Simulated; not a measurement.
# ZnInGaO4: energy over two strains, part 2 of 2

A grid of calculations on ZnInGaO4 (R3m, No. 160; 7 atoms in the cell), to see where the energy is lowest and how it rises around there.

DFT PBEsol, scalar-relativistic, plane waves, PAW. Earlier steps stand in the parts before.

## Step 7: Point (−15.0 %, 0.0 %)

File input.yaml:

```yaml
crystal:
  lattice:
    - [1.6576127783, 0.9570231837, 8.5837554507]
    - [-1.5332918199, 0.7416929674, 8.5837554507]
    - [-0.1243209584, -1.6987161512, 8.5837554507]
  atoms:
    - { symbol: Zn, position: [0.2186845786, 0.2186845786, 0.2186845786] }
    - { symbol: In, position: [0.0029444925, 0.0029444925, 0.0029444925] }
    - { symbol: Ga, position: [0.7871297805, 0.7871297805, 0.7871297805] }
    - { symbol: O, position: [0.2951124701, 0.2951124701, 0.2951124701] }
    - { symbol: O, position: [0.7112454058, 0.7112454058, 0.7112454058] }
    - { symbol: O, position: [0.1211663978, 0.1211663978, 0.1211663978] }
    - { symbol: O, position: [0.8637178747, 0.8637178747, 0.8637178747] }
basis:
  ecutwfc: 520.0
kpoints:
  mp_grid: { grid: [9, 9, 9] }
hamiltonian:
  xc: pbesol
  pseudopotentials: { kind: paw, paw: { folder: soft_1 } }
scf:
  occupations: { method: gaussian, width: 0.05 }
output:
  forces: true
  stress: true
  eigenvalues: true
```

On the command line:

```bash
$ dft run input.yaml --threads 2 --pin off --max-ram 4096MiB --backend cpu --events-out ev --progress --plain --runs-dir out
```

What it wrote (excerpt; [...] marks lines left out):

```text
[...]
SCF converged after 11 iterations
Free energy (F): -14792.049759 eV
[...]
E sigma→0 (E₀):  -14792.049759 eV
Fermi energy:    12.226305 eV
[...]
--- Forces (eV/Å), atoms counted from 1 ---
  atom   1  Zn     2.03744452     1.17631914     1.90412267
  atom   2  In    -0.04088477    -0.02360483    -0.22383706
  atom   3  Ga    -3.01314206    -1.73963838    -0.37540171
  atom   4  O      1.10391756     0.63734710    -2.05631311
  atom   5  O     -1.35113034    -0.78007547     1.88588362
  atom   6  O      3.73693442     2.15752009    -0.00644132
  atom   7  O     -2.47314155    -1.42786894    -1.12803208
[...]
--- Stress (GPa, compression-positive) ---
       44.326906     -22.360818      -1.184158
      -22.360818      70.146955      -0.683674
       -1.184158      -0.683674      24.022926
  P = ⅓ Tr σ = 46.1656 GPa (461.656 kbar)
--- Band table (eV; the first three rows and the last of 205) ---
[...]
```

Wall time 84 s (2 threads of Arm Neoverse N1, shared host); peak memory 0.76 GiB.

That is 376 meV/atom from the zero.

## Step 8: The run at (−15.0 %, 7.5 %)

input.yaml: that of step 7 with these lines changed.

```diff
@@ -2,5 +2,5 @@
   lattice:
-    - [1.6576127783, 0.9570231837, 8.5837554507]
-    - [-1.5332918199, 0.7416929674, 8.5837554507]
-    - [-0.1243209584, -1.6987161512, 8.5837554507]
+    - [1.7819337366, 1.0287999225, 8.5837554507]
+    - [-1.5954522991, 0.705804598, 8.5837554507]
+    - [-0.1864814376, -1.7346045206, 8.5837554507]
   atoms:
```

On the command line:

```bash
$ dft run input.yaml --threads 2 --pin off --max-ram 4096MiB --backend cpu --events-out ev --progress --plain --runs-dir out
```

What it wrote (excerpt; [...] marks lines left out):

```text
Warning: <dir> the record states the generating functional pbe (its physics header spells it `PBE`), which answers neither for hamiltonian.xc's functional nor for the pbesol family's — results may be inconsistent (PPs are generated against a specific XC)
[...]
Warning: RAYON_NUM_THREADS=2 ignored (pool sized by the plan → 2); use --threads N
[...]
[... 6 set-up lines as earlier in the session ...]
[...]
Crystal: 7 atoms, lattice volume = 74.655 Å³
Basis set: ecut = 520 eV, 2043 PW (Γ), FFT grids on a1−a3, a2−a3, a3, exchange–correlation on 54×48×144 points (8 copies of the dense FFT grid, shifted against one another)
[...]
SCF iter   1: F=—  HF=-14794.067390 eV  |F-HF|=—  |Δ(HF+E_count)|=         —  Δρ=1.02e-1  dr2=4.92e0  ethr=3.10e-3  ⟨swp⟩=6.5  Hψ=35306  notcnv=0  defer=3
[...]
SCF iter  10: F=-14792.580871 eV  HF=-14792.580871 eV  |F-HF|=2.05e-8  |Δ(HF+E_count)|=   3.88e-7  Δρ=8.08e-6  dr2=4.01e-8  ethr=1.61e-10  ⟨swp⟩=10.4  Hψ=36767  notcnv=0
[...]
SCF converged after 10 iterations
Free energy (F): -14792.580871 eV
[...]
E sigma→0 (E₀):  -14792.580871 eV
Fermi energy:    10.655313 eV
[...]
--- Forces (eV/Å), atoms counted from 1 ---
  atom   1  Zn     1.76280866     1.01775806     1.09521203
  atom   2  In    -0.01588403    -0.00917065    -0.05082797
  atom   3  Ga    -2.33008541    -1.34527544    -0.17553865
  atom   4  O      0.89252318     0.51529850    -1.18832859
  atom   5  O     -1.28412942    -0.74139246     1.00581836
  atom   6  O      3.38501960     1.95434198     0.02023342
  atom   7  O     -2.41025106    -1.39155910    -0.70657398
[...]
--- Stress (GPa, compression-positive) ---
       17.921143     -24.578051       0.119971
      -24.578051      46.301431       0.069265
        0.119972       0.069266      11.661538
  P = ⅓ Tr σ = 25.2947 GPa (252.947 kbar)
--- Band table (eV; the first three rows and the last of 205) ---
[...]
```

It took 86 s on 2 threads of Arm Neoverse N1, shared host; peak memory 0.8 GiB.

Energy on the map's scale: 300 meV/atom.

## Step 9: Grid point (0.0 %, −7.5 %)

input.yaml: that of step 8 with these lines changed.

```diff
@@ -2,5 +2,5 @@
   lattice:
-    - [1.7819337366, 1.0287999225, 8.5837554507]
-    - [-1.5954522991, 0.705804598, 8.5837554507]
-    - [-0.1864814376, -1.7346045206, 8.5837554507]
+    - [1.5332918199, 0.885246445, 8.5837554507]
+    - [-1.5954522991, 0.9929115531, 8.5837554507]
+    - [0.0621604792, -1.8781579981, 8.5837554507]
   atoms:
```

On the command line:

```bash
$ dft run input.yaml --threads 2 --pin off --max-ram 4096MiB --backend cpu --events-out ev --progress --plain --runs-dir out
```

What it wrote (excerpt; [...] marks lines left out):

```text
[...]
SCF converged after 10 iterations
Free energy (F): -14794.136406 eV
[...]
E sigma→0 (E₀):  -14794.136406 eV
Fermi energy:    10.442025 eV
[...]
--- Forces (eV/Å), atoms counted from 1 ---
  atom   1  Zn    -0.77331716    -0.44647487     0.72322455
  atom   2  In     0.01585579     0.00915434    -0.12875970
  atom   3  Ga     1.18601697     0.68474722    -0.17248480
  atom   4  O     -0.39411529    -0.22754257    -0.75826736
  atom   5  O      0.52099370     0.30079585     0.69655436
  atom   6  O     -1.56018496    -0.90077320    -0.02329638
  atom   7  O      1.00474575     0.58009023    -0.33696556
[...]
--- Stress (GPa, compression-positive) ---
       26.343454       9.038074       0.093962
        9.038074      15.907185       0.054249
        0.093962       0.054249       9.777122
  P = ⅓ Tr σ = 17.3426 GPa (173.426 kbar)
--- Band table (eV; the first three rows and the last of 205) ---
[...]
```

Run time: 89 s. Hardware: 2 threads of Arm Neoverse N1, shared host; peak memory 0.8 GiB.

That is 78 meV/atom from the zero.

## Step 10: Changing settings: eigensolver.kind davidson

input.yaml: that of step 9 with these lines changed.

```diff
@@ -22,5 +22,6 @@
   occupations: { method: gaussian, width: 0.05 }
+  eigensolver: { kind: davidson }
 output:
   forces: true
+  eigenvalues: true
   stress: true
-  eigenvalues: true
```

On the command line:

```bash
$ dft run input.yaml --threads 2 --pin off --max-ram 4096MiB --backend cpu --events-out ev --progress --plain --runs-dir out
```

What it wrote (excerpt; [...] marks lines left out):

```text
Warning: <dir> the record states the generating functional pbe (its physics header spells it `PBE`), which answers neither for hamiltonian.xc's functional nor for the pbesol family's — results may be inconsistent (PPs are generated against a specific XC)
[...]
Warning: RAYON_NUM_THREADS=2 ignored (pool sized by the plan → 2); use --threads N
[...]
[... 6 set-up lines as earlier in the session ...]
[...]
Crystal: 7 atoms, lattice volume = 75.575 Å³
Basis set: ecut = 520 eV, 2037 PW (Γ), FFT grids on a1−a3, −a1+a2, a1, exchange–correlation on 48×48×144 points (8 copies of the dense FFT grid, shifted against one another)
[...]
SCF iter   1: F=—  HF=-14795.463877 eV  |F-HF|=—  |Δ(HF+E_count)|=         —  Δρ=1.04e-1  dr2=4.92e0  ethr=1.00e-1  ⟨swp⟩=6.2  Hψ=23889  notcnv=0
[...]
SCF iter  10: F=-14794.136406 eV  HF=-14794.136406 eV  |F-HF|=1.70e-8  |Δ(HF+E_count)|=   9.85e-7  Δρ=1.32e-5  dr2=9.85e-8  ethr=1.84e-9  ⟨swp⟩=3.9  Hψ=18487  notcnv=0
[...]
SCF converged after 10 iterations
Free energy (F): -14794.136406 eV
[...]
E sigma→0 (E₀):  -14794.136406 eV
Fermi energy:    10.442036 eV
[...]
--- Forces (eV/Å), atoms counted from 1 ---
  atom   1  Zn    -0.77329531    -0.44646226     0.72323578
  atom   2  In     0.01585276     0.00915259    -0.12891498
  atom   3  Ga     1.18591161     0.68468639    -0.17223494
  atom   4  O     -0.39410471    -0.22753646    -0.75824228
  atom   5  O      0.52099613     0.30079725     0.69656973
  atom   6  O     -1.56016293    -0.90076049    -0.02330594
  atom   7  O      1.00473070     0.58008154    -0.33699539
[...]
--- Stress (GPa, compression-positive) ---
       26.343085       9.037995       0.093982
        9.037995      15.906908       0.054261
        0.093981       0.054260       9.776632
  P = ⅓ Tr σ = 17.3422 GPa (173.422 kbar)
--- Band table (eV; the first three rows and the last of 205) ---
[...]
```

Run time: 2.7 min. Hardware: 2 threads of Arm Neoverse N1, shared host; peak memory 0.65 GiB.

```
    run     ending  energy change  pressure (GPa)  gap (eV)  force (eV/Å)  cycles     time
 step 9  converged              0            17.3      1.29          1.80      10     89 s
variant  converged   0.0 meV/atom            17.3      1.29          1.80      10  2.7 min
```

Energy and cycle count are those of the reference, so the change (solver) left the result and the number of cycles as they were. Cost: 2.7 min against 89 s.

## Step 11: Point (0.0 %, 7.5 %)

input.yaml: that of step 9 with these lines changed.

```diff
@@ -2,5 +2,5 @@
   lattice:
-    - [1.5332918199, 0.885246445, 8.5837554507]
-    - [-1.5954522991, 0.9929115531, 8.5837554507]
-    - [0.0621604792, -1.8781579981, 8.5837554507]
+    - [1.7819337366, 1.0287999225, 8.5837554507]
+    - [-1.7197732575, 0.9211348143, 8.5837554507]
+    - [-0.0621604792, -1.9499347369, 8.5837554507]
   atoms:
```

On the command line:

```bash
$ dft run input.yaml --threads 2 --pin off --max-ram 4096MiB --backend cpu --events-out ev --progress --plain --runs-dir out
```

What it wrote (excerpt; [...] marks lines left out):

```text
[...]
SCF converged after 10 iterations
Free energy (F): -14794.318984 eV
[...]
E sigma→0 (E₀):  -14794.318984 eV
Fermi energy:    7.640532 eV
[...]
--- Forces (eV/Å), atoms counted from 1 ---
  atom   1  Zn     0.12589148     0.07268348    -0.42489756
  atom   2  In     0.01125413     0.00649758     0.15395091
  atom   3  Ga    -0.06633220    -0.03829691     0.14748093
  atom   4  O      0.00014252     0.00008229     0.38747222
  atom   5  O     -0.13901032    -0.08025765    -0.38127544
  atom   6  O      0.41904727     0.24193705     0.04578723
  atom   7  O     -0.35099061    -0.20264453     0.07147016
[...]
--- Stress (GPa, compression-positive) ---
      -14.406683      -4.531116       0.705732
       -4.531116      -9.174601       0.407455
        0.705732       0.407455      -6.741076
  P = ⅓ Tr σ = -10.1075 GPa (-101.075 kbar)
--- Band table (eV; the first three rows and the last of 205) ---
[...]
```

Run time: 1.9 min. Hardware: 2 threads of Arm Neoverse N1, shared host; peak memory 0.88 GiB.

That is 52 meV/atom from the zero.

## Step 12: All points together

25 points were computed. Energies in meV/atom, from the relaxed crystal:

```tsv
normal strain along y (%) ↓, normal strain along x (%) →	−15.0	−7.5	0.0	7.5	15.0
15.0	323	163	171	274	425
7.5	300	79	52	134	274
0.0	376	76	0	52	171
−7.5	622	221	78	84	172
−15.0	1158	624	390	331	370
```

On the same grid, largest force on an atom (eV/Å):

```tsv
normal strain along y (%) ↓, normal strain along x (%) →	−15.0	−7.5	0.0	7.5	15.0
15.0	3.0	1.2	0.7	0.9	1.0
7.5	3.9	1.6	0.5	0.8	0.9
0.0	4.3	1.5	0.0	0.7	0.9
−7.5	3.6	1.7	1.8	2.7	3.0
−15.0	5.4	4.1	6.3	7.3	7.8
```

## Step 13: Summary of results

The summary covers parts 1 to 2.

| quantity | value |
| --- | --- |
| lowest point | (0.0 %, 0.0 %), 0 meV/atom |
| highest computed point | (−15.0 %, −15.0 %), 1158 meV/atom above the lowest |
| largest force on an atom (eV/Å) | 0.0 at (0.0 %, 0.0 %) to 7.8 at (15.0 %, −15.0 %); 0.0 at the lowest point |
| time for all points | 37 min on 2 threads, shared host |
| step 10, run with eigensolver.kind davidson (against step 9) | 0.0 meV/atom |

The lowest computed point is at (0.0 %, 0.0 %), which is the relaxed crystal itself. The grid shows no well of another kind. The highest computed point, (−15.0 %, −15.0 %), lies 1158 meV/atom above the lowest. Round the minimum the valley is somewhat tilted: raising normal strain along x shifts the best value of normal strain along y downwards (coupling k₁₂/√(k₁₁k₂₂) about 0.4). The gap closes in part of the range. With the other coordinates free, the energies away from the reference would be the same or lower.

The gaps are Kohn-Sham values of a semilocal functional, not quasiparticle or optical gaps. Such gaps usually fall short of the measured ones. Spin-orbit coupling is left out, though the cell holds In; it can move the gap.
